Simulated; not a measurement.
# CO on a Si(110) slab cut from the Fd-3m phase: a probe moved over the surface at fixed height

A grid of calculations on CO on a Si(110) slab cut from the Fd-3m phase (6 atoms of substrate and one adsorbate in a 1 × 1 cell), to see where the energy is lowest and how it rises around there.

Method: DFT PBE+D3(BJ), scalar-relativistic, plane waves, PAW.

7 further runs of the same task are left out: 7 set aside as unsound or not needed.

## Step 1: The system as given

It takes space group Fd-3m (No. 227, cubic). The conventional cell has a = 5.421 Å, b = 5.421 Å, c = 5.421 Å, α = 90.00°, β = 90.00°, γ = 90.00°. Si (site symmetry -43m) is surrounded by 4 Si at 2.35 Å.

Structure file:

```
CELL_PARAMETERS angstrom
0.00000 2.71058 2.71058
2.71058 0.00000 2.71058
2.71058 2.71058 0.00000
ATOMIC_POSITIONS crystal
Si 0.50000 0.50000 0.50000
Si 0.75000 0.75000 0.75000
```

This cell was relaxed beforehand with the same method: volume 19.92 Å³/atom, gap on the mesh 0.56 eV.

## Step 2: The clean substrate in the cell of the map

A dipole layer in the vacuum cancels the field that periodic copies would set up if the slab's two faces differ.

input.yaml

```yaml
crystal:
  lattice:
    - [3.8333442755, 0.0, 0.0]
    - [0.0, 5.4211674636, 0.0]
    - [0.0, 0.0, 22.8377586337]
  atoms:
    - { symbol: Si, position: [0.5, 0.0, 0.1751485364] }
    - { symbol: Si, position: [0.0, 0.25, 0.1751485364] }
    - { symbol: Si, position: [0.0, 0.5038839981, 0.2568693018] }
    - { symbol: Si, position: [0.5, 0.7461160019, 0.2568693018] }
    - { symbol: Si, position: [0.5, 0.0086033066, 0.3366249183] }
    - { symbol: Si, position: [0.0, 0.2413966934, 0.3366249183] }
basis:
  ecutwfc: 420
kpoints:
  mp_grid: { grid: [7, 5, 1] }
hamiltonian:
  xc: pbe
  pseudopotentials: { kind: paw, paw: { folder: soft_1 } }
  dispersion: d3bj
scf:
  occupations: { method: gaussian, width: 0.05 }
output:
  forces: true
  eigenvalues: true
efield:
  axis: 3
  dipole_correction: true
  ramp_width: 0.04
```

Run with:

```bash
dft run input.yaml --threads 1 --pin off --max-ram 3072MiB --backend cpu --events-out ev --progress --plain --runs-dir out
```

Output (excerpt; [...] marks lines left out):

```text
Warning: RAYON_NUM_THREADS=1 ignored (pool sized by the plan → 1); use --threads N
[...]
Pseudopotentials: kind: paw
Pseudopotential: Si, paw, valence charge 4, recommended cutoff 420 eV (normal), <dir>
Functional definition: PBE
[...]
Crystal: 6 atoms, lattice volume = 474.596 Å³
Basis set: ecut = 420 eV, 9275 PW (Γ), exchange–correlation on 54×80×320 points (8 copies of the dense FFT grid, shifted against one another)
Bands: 18, of which v1, the nominal top of the filled ones, is band 12 counted from 1 (11 counted from 0)
Symmetry: 4 space group operations
Space group: Pma2 (ITA 28), of the structure as read, at distance tolerance 7.8e-5 Å
k-points: 12 of 35
[...]
SCF iter   1: F=—  HF=-3813.163918 eV  |F-HF|=—  |Δ(HF+E_count)|=         —  Δρ=2.23e-2  dr2=4.03e0  ethr=3.10e-3  p=-0.000 e·Å  D=-2.51e-8 V/Å  ΔV_dip=0.00 eV  dr2_dipole=1.29e-2  V_vac-E_F(+/−)=6.30/6.30 eV  ⟨swp⟩=12.1  Hψ=2035  notcnv=0  defer=1
[...]
SCF iter  10: F=-3812.231371 eV  HF=-3812.231371 eV  |F-HF|=2.48e-8  |Δ(HF+E_count)|=   1.99e-8  Δρ=1.27e-6  dr2=3.98e-8  ethr=4.17e-10  p=0.004 e·Å  D=1.53e-3 V/Å  ΔV_dip=-0.03 eV  dr2_dipole=3.69e-9  V_vac-E_F(+/−)=4.80/4.84 eV  ⟨swp⟩=17.6  Hψ=1525  notcnv=0
[...]
SCF converged after 10 iterations
Free energy (F): -3812.231371 eV
[...]
E sigma→0 (E₀):  -3812.228236 eV
Entropy (-TS):   -0.006270 eV (-1.045 meV/atom)
Fermi energy:    -2.051684 eV
Dipole field:    D = 0.001479 V/Å  (p = 0.003878 e·Å, saw-weighted, corrected)
Work function:   Φ+ = 4.8035 eV   Φ− = 4.8373 eV
Levels:          The Fermi level and band energies are counted from a zero that moves with the ramp; work functions are not
[...]
--- Forces (eV/Å), atoms counted from 1 ---
  atom   1  Si     0.00000000     0.55367357    -0.05716094
  atom   2  Si     0.00000000    -0.55367357    -0.05716094
  atom   3  Si     0.00000000    -0.08382670    -0.00288974
  atom   4  Si     0.00000000     0.08382670    -0.00288974
  atom   5  Si     0.00000000    -0.00183775     0.06008132
  atom   6  Si     0.00000000     0.00183775     0.06008132
[...]
--- Band table (eV; the first three rows and the last of 12) ---
  k-point 0: bands = ["-13.4726", "-11.6206", "-10.1698", "-9.1320", "-6.5637", "-5.3539", "-5.2476", "-4.5490", "-3.2700", "-2.7751", "-2.4507", "-2.3533", "-1.7857", "-0.8632", "0.0548", "0.5697", "1.0367", "1.2408"]
[...]
```

Wall time 11 s (1 thread of Arm Neoverse V2, shared host); peak memory 0.45 GiB.

Read from this run: work function 4.80 eV (top face), 4.84 eV (bottom face).

## Step 3: Setting up the map

Atoms count from 1 in the order of the input.

CO (O end down) is moved over the surface cell at a fixed height above a rigid substrate; the origin of the map has the adsorbate above Si5; the height is held at 3.10 Å.

The axes are (1) position of O7 along the first surface vector, from above Si5: 4 values from 0.00 to 0.75, periodic; (2) position of O7 along the second surface vector, from above Si5: 4 values from 0.00 to 0.75, periodic.

Nothing else is relaxed. Points are written as (first, second).

The two vectors of the plane (Å): (3.833, 0.000, 0.000); (0.000, 5.421, 0.000).

Of the runs on the grid, 8 are shown in the steps below; the others differ only in the two coordinates.

## Step 4: Grid point (0/4, 0/4) of the map's two axes

input.yaml: that of step 2 with these lines changed.

```diff
@@ -12,2 +12,4 @@
     - { symbol: Si, position: [0.0, 0.2413966934, 0.3366249183] }
+    - { symbol: O, position: [0.5, 0.0086033066, 0.472365034] }
+    - { symbol: C, position: [0.5, 0.0086033066, 0.5227202382] }
 basis:
```

Run with:

```bash
dft run input.yaml --threads 1 --pin off --max-ram 3072MiB --backend cpu --events-out ev --progress --plain --runs-dir out
```

Output (excerpt; [...] marks lines left out):

```text
Warning: RAYON_NUM_THREADS=1 ignored (pool sized by the plan → 1); use --threads N
[...]
[... 2 set-up lines as earlier in the session ...]
Pseudopotential: O, paw, valence charge 6, recommended cutoff 420 eV (normal), <dir>
Pseudopotential: C, paw, valence charge 4, recommended cutoff 420 eV (normal), <dir>
[... 1 set-up line as earlier in the session ...]
[...]
Crystal: 8 atoms, lattice volume = 474.596 Å³
Basis set: ecut = 420 eV, 9275 PW (Γ), exchange–correlation on 54×80×320 points (8 copies of the dense FFT grid, shifted against one another)
Bands: 25, of which v1, the nominal top of the filled ones, is band 17 counted from 1 (16 counted from 0)
Symmetry: 2 space group operations
Space group: Pm (ITA 6), of the structure as read, at distance tolerance 7.8e-5 Å
k-points: 12 of 35 (time reversal used)
[...]
SCF converged after 11 iterations
Free energy (F): -4628.883003 eV
[...]
E sigma→0 (E₀):  -4628.879977 eV
Entropy (-TS):   -0.006051 eV (-0.756 meV/atom)
Fermi energy:    -1.490875 eV
Dipole field:    D = 0.005365 V/Å  (p = 0.014072 e·Å, saw-weighted, corrected)
Work function:   Φ+ = 4.6979 eV   Φ− = 4.8204 eV
Levels:          The Fermi level and band energies are counted from a zero that moves with the ramp; work functions are not
[...]
--- Forces (eV/Å), atoms counted from 1 ---
  atom   1  Si     0.00000000     0.55607243    -0.05198830
  atom   2  Si     0.00000000    -0.56138512    -0.04611470
  atom   3  Si     0.00000000    -0.10935975    -0.00520858
  atom   4  Si     0.00000000     0.08498942    -0.01006504
  atom   5  Si     0.00000000    -0.01605729    -0.15731792
  atom   6  Si     0.00000000     0.04705907     0.08280900
  atom   7  O      0.00000000     0.00489551     1.66475304
  atom   8  C      0.00000000    -0.00626084    -1.47684115
[...]
--- Band table (eV; the first three rows and the last of 12) ---
[... band rows left out ...]
[...]
```

It took 18 s on 1 thread of Arm Neoverse V2, shared host; peak memory 0.51 GiB.

From the log: work function 4.70 eV (top face), 4.82 eV (bottom face); dipole along +c 0.014 e·Å per cell.

## Step 5: Point (0/4, 2/4) of the map's two axes

input.yaml: that of step 4 with these lines changed.

```diff
@@ -12,4 +12,4 @@
     - { symbol: Si, position: [0.0, 0.2413966934, 0.3366249183] }
-    - { symbol: O, position: [0.5, 0.0086033066, 0.472365034] }
-    - { symbol: C, position: [0.5, 0.0086033066, 0.5227202382] }
+    - { symbol: O, position: [0.5, 0.5086033066, 0.472365034] }
+    - { symbol: C, position: [0.5, 0.5086033066, 0.5227202382] }
 basis:
```

Run with:

```bash
dft run input.yaml --threads 1 --pin off --max-ram 3072MiB --backend cpu --events-out ev --progress --plain --runs-dir out
```

Output (excerpt; [...] marks lines left out):

```text
[...]
SCF converged after 11 iterations
Free energy (F): -4628.942319 eV
[...]
E sigma→0 (E₀):  -4628.938900 eV
Entropy (-TS):   -0.006837 eV (-0.855 meV/atom)
Fermi energy:    -1.649192 eV
Dipole field:    D = -0.008775 V/Å  (p = -0.023015 e·Å, saw-weighted, corrected)
Work function:   Φ+ = 5.0371 eV   Φ− = 4.8367 eV
Levels:          The Fermi level and band energies are counted from a zero that moves with the ramp; work functions are not
[...]
--- Forces (eV/Å), atoms counted from 1 ---
  atom   1  Si     0.00000000     0.54915673    -0.06238726
  atom   2  Si     0.00000000    -0.55010465    -0.05610343
  atom   3  Si     0.00000000    -0.07632927     0.00236450
  atom   4  Si     0.00000000     0.08442746     0.00668067
  atom   5  Si     0.00000000     0.00403180     0.07107330
  atom   6  Si     0.00000000    -0.01545411     0.05360178
  atom   7  O      0.00000000     0.00346563     1.50869305
  atom   8  C      0.00000000     0.00089201    -1.52385973
[...]
--- Band table (eV; the first three rows and the last of 12) ---
  k-point 0: bands = ["-26.0491", "-13.0698", "-11.2700", "-11.1267", "-9.7655", "-8.7324", "-8.6868", "-8.5190", "-6.2192", "-6.1565", "-4.9506", "-4.8364", "-4.1452", "-2.8670", "-2.3542", "-2.0501", "-1.9505", "-1.3713", "-0.4596", "0.4294", "0.8200", "0.9697", "1.3094", "1.4391", "1.6466"]
[...]
```

Run time: 17 s. Hardware: 1 thread of Arm Neoverse V2, shared host; peak memory 0.51 GiB.

From the log: work function 5.04 eV (top face), 4.84 eV (bottom face); dipole along +c -0.023 e·Å per cell.

## Step 6: Point (2/4, 2/4) of the map's two axes

input.yaml: that of step 5 with these lines changed.

```diff
@@ -12,4 +12,4 @@
     - { symbol: Si, position: [0.0, 0.2413966934, 0.3366249183] }
-    - { symbol: O, position: [0.5, 0.5086033066, 0.472365034] }
-    - { symbol: C, position: [0.5, 0.5086033066, 0.5227202382] }
+    - { symbol: O, position: [1.0, 0.5086033066, 0.472365034] }
+    - { symbol: C, position: [1.0, 0.5086033066, 0.5227202382] }
 basis:
```

Run with:

```bash
dft run input.yaml --threads 1 --pin off --max-ram 3072MiB --backend cpu --events-out ev --progress --plain --runs-dir out
```

Output (excerpt; [...] marks lines left out):

```text
[...]
SCF converged after 11 iterations
Free energy (F): -4628.925082 eV
[...]
E sigma→0 (E₀):  -4628.921712 eV
Entropy (-TS):   -0.006739 eV (-0.842 meV/atom)
Fermi energy:    -1.605009 eV
Dipole field:    D = -0.004468 V/Å  (p = -0.011719 e·Å, saw-weighted, corrected)
Work function:   Φ+ = 4.9390 eV   Φ− = 4.8369 eV
Levels:          The Fermi level and band energies are counted from a zero that moves with the ramp; work functions are not
[...]
--- Forces (eV/Å), atoms counted from 1 ---
  atom   1  Si     0.00000000     0.55008785    -0.05764588
  atom   2  Si     0.00000000    -0.54868059    -0.05979787
  atom   3  Si     0.00000000    -0.07660764     0.00899172
  atom   4  Si     0.00000000     0.08927665     0.00180761
  atom   5  Si     0.00000000    -0.00708428     0.09754682
  atom   6  Si     0.00000000    -0.03936223    -0.02493493
  atom   7  O      0.00000000     0.03962500     1.54769090
  atom   8  C      0.00000000    -0.00740701    -1.51361717
[...]
--- Band table (eV; the first three rows and the last of 12) ---
  k-point 0: bands = ["-26.1097", "-13.0318", "-11.3047", "-11.1306", "-9.7274", "-8.7543", "-8.6856", "-8.5776", "-6.2821", "-6.1160", "-4.9144", "-4.7971", "-4.1077", "-2.8312", "-2.3147", "-2.0103", "-1.9114", "-1.3312", "-0.4228", "0.4494", "0.7752", "1.0119", "1.2508", "1.4786", "1.6825"]
[...]
```

It took 17 s on 1 thread of Arm Neoverse V2, shared host; peak memory 0.51 GiB.

This gives work function 4.94 eV (top face), 4.84 eV (bottom face); dipole along +c -0.012 e·Å per cell.

## Step 7: A run with other settings

input.yaml: that of step 6 with these lines changed.

```diff
@@ -15,3 +15,3 @@
 basis:
-  ecutwfc: 420
+  ecutwfc: "30 meV"
 kpoints:
@@ -24,2 +24,3 @@
   occupations: { method: gaussian, width: 0.05 }
+  max_iter: 50
 output:
```

Run with:

```bash
dft run input.yaml --threads 1 --pin off --max-ram 3072MiB --backend cpu --events-out ev --progress --plain --runs-dir out
```

Output:

```text
Error: inconsistent input (basis.ecutwfc, kpoints): the smallest per-k basis holds n_pw = 0 plane waves (k-point 1, counted from 0 among those solved) but the deck needs at least 18 band(s) per channel, and no run solves more bands than the smallest per-k basis has plane waves; raise basis.ecutwfc until the smallest per-k basis, which caps the automatic band count, holds at least 18 plane waves
```

Wall time 0.04 s (1 thread of Arm Neoverse V2, shared host); peak memory 0.055 GiB.

## Step 8: What went wrong

The run ended at the input check. Its message: «inconsistent input (basis.ecutwfc, kpoints): the smallest per-k basis holds n_pw = 0 plane waves (k-point 1, counted from 0 among those solved) but the deck needs at least 18 band(s) per channel ...»

In the input, basis.ecutwfc is 30 meV. The unit is at fault. At this value the smallest basis holds 0 plane waves, fewer than the 18 bands to be solved.

Fix: set basis.ecutwfc to 420.

[end of part 1 of 2]
